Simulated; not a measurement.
# TiCo3: convergence and cost

Aim, for TiCo3: test the k-point mesh shifted by half a step.

Computed with an electronic-structure code (DFT PBEsol, scalar-relativistic, plane waves, PAW, unless a step's input says otherwise).

2 further runs of the same task are left out: 2 for a known fault of the program.

**1. The structure to begin with**

Symmetry: Pm-3m, No. 221, cubic system. The conventional cell has a = 3.614 Å, b = 3.614 Å, c = 3.614 Å, α = 90.00°, β = 90.00°, γ = 90.00°. Ti (site symmetry m-3m) is surrounded by 12 Co at 2.56 Å. Around Co (site symmetry 4/mmm) lie 4 Ti at 2.56 Å and 8 Co at 2.56 Å.

As a file:

```xyz
4
Lattice="3.6140 0.0000 0.0000 0.0000 3.6140 0.0000 0.0000 0.0000 3.6140" Properties=species:S:1:pos:R:3 pbc="T T T"
Ti    0.0000    0.0000    0.0000
Co    0.0000    1.8070    1.8070
Co    1.8070    0.0000    1.8070
Co    1.8070    1.8070    0.0000
```

Source of the structure: the Crystallography Open Database. It is taken as it stands there.

**2. The base input**

input.yaml

```yaml
crystal:
  lattice:
    - [3.614, 0.0, 0.0]
    - [0.0, 3.614, 0.0]
    - [0.0, 0.0, 3.614]
  atoms:
    - { symbol: Ti, position: [0.0, 0.0, 0.0], spin: -0.41 }
    - { symbol: Co, position: [0.0, 0.5, 0.5], spin: 1.22 }
    - { symbol: Co, position: [0.5, 0.0, 0.5], spin: 1.22 }
    - { symbol: Co, position: [0.5, 0.5, 0.0], spin: 1.22 }
basis:
  ecutwfc: 420
kpoints:
  mp_grid: { grid: [12, 12, 12] }
hamiltonian:
  xc: pbesol
scf:
  occupations: { method: gaussian, width: 0.1 }
output:
  forces: true
  stress: true
  eigenvalues: true
  populations: true
magnetization:
  spin_polarized: true
```

Its results, from an earlier run: -4438.4827 eV/atom at zero smearing, pressure -10.27 GPa, largest force 0.000 eV/Å, no gap on the mesh, site moments Ti -0.38, Co +1.10 (×3) μB, in 14 SCF cycles and 20 s.

**3. K-point mesh shifted by half a step set to 6×6×6**

input.yaml

```yaml
crystal:
  lattice:
    - [3.614, 0.0, 0.0]
    - [0.0, 3.614, 0.0]
    - [0.0, 0.0, 3.614]
  atoms:
    - { symbol: Ti, position: [0.0, 0.0, 0.0], spin: -0.42 }
    - { symbol: Co, position: [0.0, 0.5, 0.5], spin: 1.21 }
    - { symbol: Co, position: [0.5, 0.0, 0.5], spin: 1.21 }
    - { symbol: Co, position: [0.5, 0.5, 0.0], spin: 1.21 }
basis:
  ecutwfc: 420
kpoints:
  mp_grid: { grid: [6, 6, 6], shift: [0.5, 0.5, 0.5] }
hamiltonian:
  xc: pbesol
scf:
  occupations: { method: gaussian, width: 0.1 }
output:
  forces: true
  stress: true
  eigenvalues: true
  populations: true
magnetization:
  spin_polarized: true
```

Run with:

```sh
$ dft run input.yaml --threads 1 --pin off --max-ram 2560MiB --backend cpu --events-out ev --progress --plain --runs-dir out
```

Standard output, cut to the lines that bear on the results:

```text
Warning: RAYON_NUM_THREADS=1 ignored (pool sized by the plan → 1); use --threads N
[...]
Pseudopotentials: kind: paw
Pseudopotential: Ti, paw, valence charge 12, recommended cutoff 420 eV (normal), Ti.paw
Pseudopotential: Co, paw, valence charge 17, recommended cutoff 420 eV (normal), Co.paw
Functional definition: PBEsol
[...]
Crystal: 4 atoms, lattice volume = 47.202 Å³
Basis set: ecut = 420 eV, 925 PW (Γ), exchange–correlation on 50×50×50 points (8 copies of the dense FFT grid, shifted against one another)
Bands: 41, of which v1, the nominal top of the filled ones, is band 32 counted from 1 (31 counted from 0)
Symmetry: 48 space group operations
Space group: Pm-3m (ITA 221), of the structure as read, at distance tolerance 3.6e-5 Å
Magnetic group: BNS 221.92 (UNI 1594), of the structure as read, at distance tolerance 3.6e-5 Å
k-points: 10 of 216
[...]
Starting moments: Σ|m| = 4.05 μB on 4 of 4 sites
[...]
SCF iter   1: F=—  HF=-17753.830162 eV  |F-HF|=—  |Δ(HF+E_count)|=         —  Δρ=1.09e-1 (↑1.09e-1 ↓4.41e-2)  dr2=5.22e0  dr2_m=9.08e-1  M=1.878 μB ∫|m|=2.484 μB  β_m=0.30  ethr=3.10e-3  ⟨swp⟩=4.8  Hψ=2493  notcnv=0
[...]
spin=Collinear: Kerker preconditioning applied to the charge; magnetization (m = ρ↑ − ρ↓) channel mixes plain (no charge-response kernel on spin).
[...]
SCF iter  14: F=-17753.931336 eV  HF=-17753.931336 eV  |F-HF|=4.34e-9  |Δ(HF+E_count)|=   8.77e-9  Δρ=1.99e-6 (↑1.14e-6 ↓1.99e-6)  dr2=4.81e-9  dr2_m=8.73e-11  M=2.632 μB ∫|m|=3.914 μB  ethr=1.42e-11  ⟨swp⟩=7.2  Hψ=2683  notcnv=0
[...]
SCF converged after 14 iterations
Magnetization: 2.6323 μB (32.8161 up, 30.1839 down)
Absolute magnetization: 3.9146 μB (∫|ρ↑−ρ↓|, with the PAW one-centre terms)
Spin contamination: 0.1654 ħ² per cell (⟨S²⟩ above its minimum at these occupations)
Per-site moments (μB) at R_I (Å): [(-0.3775085478029067, 1.0541371117233753), (1.0851861802276372, 1.0541371117233753), (1.085186180227637, 1.0541371117233753), (1.0851861802276377, 1.0541371117233753)]
Free energy (F): -17753.931336 eV
[...]
E sigma→0 (E₀):  -17753.917604 eV
Entropy (-TS):   -0.027463 eV (-6.866 meV/atom)
Fermi energy:    17.519941 eV
[...]
--- Forces (eV/Å), atoms counted from 1 ---
  atom   1  Ti    -0.00000000     0.00000000     0.00000000
  atom   2  Co     0.00000000     0.00000000     0.00000000
  atom   3  Co     0.00000000    -0.00000000     0.00000000
  atom   4  Co     0.00000000     0.00000000    -0.00000000
[...]
--- Stress (GPa, compression-positive) ---
      -10.387701      -0.000000       0.000000
        0.000000     -10.387701       0.000000
        0.000000       0.000000     -10.387701
  P = ⅓ Tr σ = -10.3877 GPa (-103.877 kbar)
--- Band table (eV; the first three rows and the last of 20) ---
[...]
--- Löwdin populations: 4 sites ---
  site symbol       q [e]    m [muB]
     0     Ti     11.8809    -0.5081
     1     Co     16.7863     1.0931
     2     Co     16.7863     1.0931
     3     Co     16.7863     1.0931
  spilling = 0.012069 (of n_electrons = 63.000000)
```

Wall time 3.2 s (1 thread of Intel Xeon 6975P-C (Granite Rapids), shared host); peak memory 0.42 GiB.

This run gives -4438.4794 eV/atom at zero smearing, pressure -10.39 GPa and no gap on the mesh. Site moments in spheres: Ti -0.38, Co +1.09 (×3) μB; cell moment 2.63 μB.

**4. K-point mesh shifted by half a step: 8×8×8**

input.yaml, as its differences from that of step 3:

```diff
@@ -13,3 +13,3 @@
 kpoints:
-  mp_grid: { grid: [6, 6, 6], shift: [0.5, 0.5, 0.5] }
+  mp_grid: { grid: [8, 8, 8], shift: [0.5, 0.5, 0.5] }
 hamiltonian:
```

Run with:

```sh
$ dft run input.yaml --threads 1 --pin off --max-ram 2560MiB --backend cpu --events-out ev --progress --plain --runs-dir out
```

Standard output:

```text
Warning: RAYON_NUM_THREADS=1 ignored (pool sized by the plan → 1); use --threads N
Engine: dft, x86_64-unknown-linux-gnu
Pseudopotentials: kind: paw
Pseudopotential: Ti, paw, valence charge 12, recommended cutoff 420 eV (normal), Ti.paw
Pseudopotential: Co, paw, valence charge 17, recommended cutoff 420 eV (normal), Co.paw
Functional definition: PBEsol
  exchange = pbesol_x
  correlation = pbesol_c
Crystal: 4 atoms, lattice volume = 47.202 Å³
Basis set: ecut = 420 eV, 925 PW (Γ), exchange–correlation on 50×50×50 points (8 copies of the dense FFT grid, shifted against one another)
Bands: 41, of which v1, the nominal top of the filled ones, is band 32 counted from 1 (31 counted from 0)
Symmetry: 48 space group operations
Space group: Pm-3m (ITA 221), of the structure as read, at distance tolerance 3.6e-5 Å
Magnetic group: BNS 221.92 (UNI 1594), of the structure as read, at distance tolerance 3.6e-5 Å
k-points: 20 of 512
Non-local potential: Ti, projectors of the file, l = 0: 3, l = 1: 2, l = 2: 3, l = 3: 1
Non-local potential: Co, projectors of the file, l = 0: 3, l = 1: 2, l = 2: 3, l = 3: 1
PAW form: soft (Blöchl's): semilocal exchange-correlation on the pseudo side does not see the compensation charge
PAW frozen core: Ti, regenerated for the run's functional, and the local potential with it (the file was generated under x = pbe(κ = 0.804, μ = 0.2195149727645171), c = pbe(β = 0.06672455060314922))
PAW frozen core: Co, regenerated for the run's functional, and the local potential with it (the file was generated under x = pbe(κ = 0.804, μ = 0.2195149727645171), c = pbe(β = 0.06672455060314922))
PAW one-centre angular grid: Ti, 590 points (default); XC on 64 Gauss nodes
PAW one-centre angular grid: Co, 590 points (default); XC on 64 Gauss nodes
Initial density: superposition of atomic densities (chi_scale 0.1, normalization cell)
Starting moments: Σ|m| = 4.05 μB on 4 of 4 sites
Initial wavefunctions: pseudopotential atomic-orbital guess
Functional: x = pbesol(κ = 0.804, μ = 0.12345679012345678), c = pbesol(β = 0.046)
SCF iter   1: F=—  HF=-17753.866880 eV  |F-HF|=—  |Δ(HF+E_count)|=         —  Δρ=1.14e-1 (↑1.14e-1 ↓4.30e-2)  dr2=5.30e0  dr2_m=1.10e0  M=1.794 μB ∫|m|=2.359 μB  β_m=0.30  ethr=3.10e-3  ⟨swp⟩=4.7  Hψ=4966  notcnv=0
Mixer restart at iter 1: flushing history
preconditioner: auto → Kerker (q_TF=auto, 2.863 Å⁻¹)  [metal: Δε(μ)=0.015 eV  Ē_g=10.539 eV  σ=0.100 eV  W_gap=0.09  n_scr=18 (ndim 8)  ℏωp=32.9 eV  f_vac=0.000  D(μ)=6.47/eV (n_scr^D=92)]
spin=Collinear: Kerker preconditioning applied to the charge; magnetization (m = ρ↑ − ρ↓) channel mixes plain (no charge-response kernel on spin).
SCF iter   2: F=—  HF=-17751.691897 eV  |F-HF|=—  |Δ(HF+E_count)|=    2.17e0  Δρ=3.29e-2 (↑1.98e-2 ↓3.29e-2)  dr2=8.23e-1  dr2_m=1.34e-1  M=2.750 μB ∫|m|=3.606 μB  β_m=0.31  ethr=3.10e-3  ⟨swp⟩=2.0  Hψ=2794  notcnv=0  defer=57
SCF iter   3: F=—  HF=-17752.330688 eV  |F-HF|=—  |Δ(HF+E_count)|=   6.39e-1  Δρ=2.31e-2 (↑2.31e-2 ↓2.11e-2)  dr2=4.88e-1  dr2_m=1.15e-1  M=2.782 μB ∫|m|=3.728 μB  β_m=0.65  ethr=1.31e-3  ⟨swp⟩=2.1  Hψ=1983  notcnv=0  defer=57
SCF iter   4: F=—  HF=-17753.817462 eV  |F-HF|=—  |Δ(HF+E_count)|=    1.49e0  Δρ=1.80e-2 (↑1.80e-2 ↓4.82e-3)  dr2=2.10e-1  dr2_m=2.82e-2  M=2.711 μB ∫|m|=3.833 μB  β_m=0.83  ethr=7.75e-4  ⟨swp⟩=3.0  Hψ=2854  notcnv=0  defer=57
SCF iter   5: F=—  HF=-17753.951735 eV  |F-HF|=—  |Δ(HF+E_count)|=   1.34e-1  Δρ=9.58e-3 (↑9.58e-3 ↓4.74e-3)  dr2=1.35e-2  dr2_m=2.08e-2  M=2.710 μB ∫|m|=3.887 μB  β_m=0.91  ethr=3.34e-4  ⟨swp⟩=2.3  Hψ=2440  notcnv=0  defer=64
SCF iter   6: F=—  HF=-17753.953457 eV  |F-HF|=—  |Δ(HF+E_count)|=   1.72e-3  Δρ=6.22e-3 (↑3.23e-3 ↓6.22e-3)  dr2=3.45e-3  dr2_m=9.26e-3  M=2.709 μB ∫|m|=3.915 μB  β_m=0.96  ethr=2.14e-5  ⟨swp⟩=2.9  Hψ=3080  notcnv=0  defer=64
SCF iter   7: F=—  HF=-17753.954819 eV  |F-HF|=—  |Δ(HF+E_count)|=   1.36e-3  Δρ=5.70e-3 (↑5.70e-3 ↓2.15e-3)  dr2=1.68e-2  dr2_m=1.45e-3  M=2.714 μB ∫|m|=3.938 μB  β_m=0.82  ethr=5.48e-6  ⟨swp⟩=2.0  Hψ=3216  notcnv=0  defer=64
SCF iter   8: F=—  HF=-17753.953415 eV  |F-HF|=—  |Δ(HF+E_count)|=   1.40e-3  Δρ=2.42e-3 (↑2.42e-3 ↓1.99e-3)  dr2=1.66e-4  dr2_m=2.06e-3  M=2.712 μB ∫|m|=3.938 μB  β_m=0.91  ethr=5.48e-6  ⟨swp⟩=2.0  Hψ=3188  notcnv=0  defer=64
SCF iter   9: F=—  HF=-17753.953353 eV  |F-HF|=—  |Δ(HF+E_count)|=   6.20e-5  Δρ=8.83e-4 (↑8.83e-4 ↓8.11e-4)  dr2=2.75e-5  dr2_m=3.04e-4  M=2.713 μB ∫|m|=3.948 μB  β_m=0.95  ethr=2.64e-7  ⟨swp⟩=2.3  Hψ=2416  notcnv=0  defer=64
SCF iter  10: F=—  HF=-17753.953316 eV  |F-HF|=—  |Δ(HF+E_count)|=   3.63e-5  Δρ=3.69e-4 (↑3.69e-4 ↓1.83e-4)  dr2=9.28e-5  dr2_m=4.60e-6  M=2.713 μB ∫|m|=3.956 μB  β_m=0.98  ethr=4.36e-8  ⟨swp⟩=2.4  Hψ=2713  notcnv=0  defer=64
SCF iter  11: F=—  HF=-17753.953343 eV  |F-HF|=—  |Δ(HF+E_count)|=   2.65e-5  Δρ=6.95e-5 (↑6.95e-5 ↓6.63e-5)  dr2=6.09e-6  dr2_m=2.12e-8  M=2.713 μB ∫|m|=3.955 μB  β_m=0.99  ethr=4.36e-8  ⟨swp⟩=2.0  Hψ=2260  notcnv=0  defer=64
SCF iter  12: F=—  HF=-17753.953344 eV  |F-HF|=—  |Δ(HF+E_count)|=   6.87e-7  Δρ=9.27e-6 (↑4.54e-6 ↓9.27e-6)  dr2=1.02e-7  dr2_m=3.36e-9  M=2.713 μB ∫|m|=3.955 μB  β_m=0.99  ethr=9.66e-9  ⟨swp⟩=2.0  Hψ=2146  notcnv=0  defer=64
SCF iter  13: F=—  HF=-17753.953344 eV  |F-HF|=—  |Δ(HF+E_count)|=   2.64e-9  Δρ=2.06e-6 (↑1.48e-6 ↓2.06e-6)  dr2=3.69e-9  dr2_m=4.18e-10  M=2.713 μB ∫|m|=3.955 μB  β_m=1.00  ethr=1.61e-10  ⟨swp⟩=2.1  Hψ=2351  notcnv=0  defer=64
SCF iter  14: F=-17753.953344 eV  HF=-17753.953344 eV  |F-HF|=6.32e-9  |Δ(HF+E_count)|=   1.13e-9  Δρ=2.17e-6 (↑1.51e-6 ↓2.17e-6)  dr2=6.91e-9  dr2_m=5.19e-11  M=2.713 μB ∫|m|=3.955 μB  ethr=5.85e-12  ⟨swp⟩=7.5  Hψ=5234  notcnv=0
SCF 1 converged in 14 iterations: F = -17753.953344 eV  dr2 = 6.91e-9
SCF converged after 14 iterations
Magnetization: 2.7132 μB (32.8566 up, 30.1434 down)
Absolute magnetization: 3.9557 μB (∫|ρ↑−ρ↓|, with the PAW one-centre terms)
Spin contamination: 0.1566 ħ² per cell (⟨S²⟩ above its minimum at these occupations)
Per-site moments (μB) at R_I (Å): [(-0.3768015438177079, 1.0541371117233753), (1.1061220442466595, 1.0541371117233753), (1.1061220442466595, 1.0541371117233753), (1.1061220442466593, 1.0541371117233753)]
Free energy (F): -17753.953344 eV
Harris-Foulkes:  -17753.953344 eV  (|F-HF|=6.32e-9)
Internal energy: -17753.933797 eV  (E = F + TS)
E sigma→0 (E₀):  -17753.943570 eV
Entropy (-TS):   -0.019547 eV (-4.887 meV/atom)
Fermi energy:    17.529648 eV
--- Per-component energies (eV) ---
  E_band       = -880.561588
  E_kinetic    = 1639.789327
  E_local      = -9633.462764  (includes V_loc(G=0)·N_el)
  E_nonlocal   = 1373.493304
  E_hartree    = 4055.012574
  E_xc         = -571.752611
  E_vxc        = -737.440289  (∫ρ·V_xc dr)
  E_paw        = -5470.305057  (= ΣΔE_a)
  E_vpaw       = -1632.960050  (= ΣTr[D̂ρ^β])
  E_aug_tail   = 0.000310  (compensation charges beyond the density's cutoff)
  E_ewald      = -9147.413523
  E_core_change = 0.704642  (= ΣΔE_core)
  E_smearing   = -0.019547  (= −TS)
  E_closure    = -0.000000  (closes the sum)
  Σ components = -17753.953344   (vs F -17753.953344, Δ=0.00e0)
--- Forces (eV/Å), atoms counted from 1 ---
  atom   1  Ti    -0.00000000     0.00000000     0.00000000
  atom   2  Co     0.00000000     0.00000000     0.00000000
  atom   3  Co     0.00000000    -0.00000000     0.00000000
  atom   4  Co     0.00000000     0.00000000     0.00000000
  max |Σ_I F_I| component: 1.30e-28 eV/Å
--- Stress (GPa, compression-positive) ---
      -10.251524      -0.000000      -0.000000
       -0.000000     -10.251524       0.000000
       -0.000000       0.000000     -10.251524
  P = ⅓ Tr σ = -10.2515 GPa (-102.515 kbar)
--- Band table (eV; the first three rows and the last of 40) ---
  k-point 0 ↑: bands = ["-77.6029", "-77.5654", "-77.5654", "-41.1255", "-41.1180", "-41.1180", "-40.9242", "-40.9242", "-40.9198", "-40.9148", "-40.9090", "-40.9090", "-38.6104", "-14.9834", "-14.9819", "-14.9819", "9.5883", "13.0732", "13.0732", "13.2721", "13.8066", "13.8089", "13.8089", "15.7597", "15.8421", "15.8421", "16.6174", "16.6174", "17.1016", "17.2408", "17.2408", "17.4124", "19.4544", "19.4544", "19.6060", "20.2806", "20.2806", "21.1943", "21.1943", "21.5514", "28.6236"]
  k-point 1 ↑: bands = ["-77.6003", "-77.5679", "-77.5654", "-41.1258", "-41.1133", "-41.1050", "-40.9314", "-40.9307", "-40.9214", "-40.9175", "-40.9109", "-40.9100", "-38.6070", "-14.9985", "-14.9832", "-14.9824", "9.9879", "13.1880", "13.3117", "13.4336", "13.9320", "13.9646", "13.9664", "15.6248", "15.9235", "15.9244", "16.4741", "16.6324", "16.7291", "16.7513", "16.9849", "17.3874", "18.3217", "19.3072", "19.3556", "19.5893", "20.4136", "20.7484", "22.3684", "22.4316", "28.4667"]
  k-point 2 ↑: bands = ["-77.5958", "-77.5723", "-77.5654", "-41.1215", "-41.1062", "-41.0891", "-40.9488", "-40.9384", "-40.9237", "-40.9160", "-40.9157", "-40.9115", "-38.6024", "-15.0208", "-14.9841", "-14.9832", "10.7418", "13.1978", "13.7200", "13.7311", "14.1554", "14.2717", "14.2756", "15.3802", "15.8851", "15.8918", "16.1514", "16.2493", "16.2548", "16.6047", "16.7660", "16.9985", "17.3735", "18.9398", "19.0026", "19.2275", "20.1888", "20.5939", "23.7072", "23.7447", "27.8453"]
  k-point 19 ↓: bands = ["-76.2604", "-76.2589", "-76.2589", "-39.8134", "-39.7905", "-39.7873", "-39.7873", "-39.6417", "-39.6417", "-39.6407", "-39.5991", "-39.5991", "-38.9600", "-15.3803", "-15.3789", "-15.3789", "13.3251", "13.4629", "13.4629", "14.2136", "16.3510", "16.3510", "16.4654", "16.5327", "16.7109", "16.7109", "16.8222", "16.8222", "17.0006", "17.4759", "17.4759", "17.7318", "18.4976", "18.8542", "18.8542", "19.7581", "19.7581", "20.1740", "20.5909", "20.5909", "25.5653"]
--- Löwdin populations: 4 sites ---
  site symbol       q [e]    m [muB]
     0     Ti     11.8783    -0.5031
     1     Co     16.7868     1.1143
     2     Co     16.7868     1.1143
     3     Co     16.7868     1.1143
  spilling = 0.012082 (of n_electrons = 63.000000)
```

It took 5.5 s on 1 thread of Intel Xeon 6975P-C (Granite Rapids), shared host; peak memory 0.46 GiB.

Read-out: -4438.4859 eV/atom at zero smearing, pressure -10.25 GPa and no gap on the mesh. Site moments in spheres: Ti -0.38, Co +1.11 (×3) μB; cell moment 2.71 μB.

[end of part 1 of 2]
